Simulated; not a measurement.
# CdTe: the cost of one run

Computed with an electronic-structure code (DFT PBE, scalar-relativistic, plane waves, PAW, unless a step's input says otherwise).

1 further run of the same task is left out (set aside as unsound or not needed).

### Step 1. The system as given

It takes space group P6_3mc (No. 186, hexagonal). The conventional cell has a = 3.279 Å, b = 3.279 Å, c = 5.293 Å, α = 90.00°, β = 90.00°, γ = 120.00°. Zn (site symmetry 3m) has 4 O at 2.00 to 2.01 Å as nearest neighbours. O (site symmetry 3m) is surrounded by 4 Zn at 2.00 to 2.01 Å.

Structure file:

```xyz
4
Lattice="3.2794 0.0000 0.0000 -1.6397 2.8400 0.0000 0.0000 0.0000 5.2932" Properties=species:S:1:pos:R:3 pbc="T T T"
Zn    1.6397    0.9467    2.6498
Zn    0.0000    1.8934    0.0032
O     1.6397    0.9467    4.6564
O     0.0000    1.8934    2.0099
```

It goes back to an entry of the Materials Project.

This cell was relaxed beforehand with the same method: volume 12.32 Å³/atom, gap on the mesh 0.74 eV.

### Step 2. Swap O → Te, Zn → Cd

The start of CdTe: fractional positions of relaxed ZnO, cell scaled by 1.305, a guess from tabulated radii.

### Step 3. Probe: one point at the start (CdTe)

input.yaml

```yaml
crystal:
  lattice:
    - [4.2799789354, 0.0, 0.0]
    - [-2.1399894677, 3.7065704857, 0.0]
    - [0.0, 0.0, 6.9082074471]
  atoms:
    - { symbol: Cd, position: [0.6666666667, 0.3333333333, 0.5006021997] }
    - { symbol: Cd, position: [0.3333333333, 0.6666666667, 0.0006021997] }
    - { symbol: Te, position: [0.6666666667, 0.3333333333, 0.8797078003] }
    - { symbol: Te, position: [0.3333333333, 0.6666666667, 0.3797078003] }
basis:
  ecutwfc: 420
kpoints:
  mp_grid: { grid: [6, 6, 4] }
hamiltonian:
  xc: pbe
scf:
  occupations: { method: gaussian, width: 0.1 }
output:
  forces: true
  stress: true
  eigenvalues: true
```

What time and memory should one allow on 1 thread of an x86-64 CPU, shared host?

About 7.1 s, with a peak of 0.41 GiB.
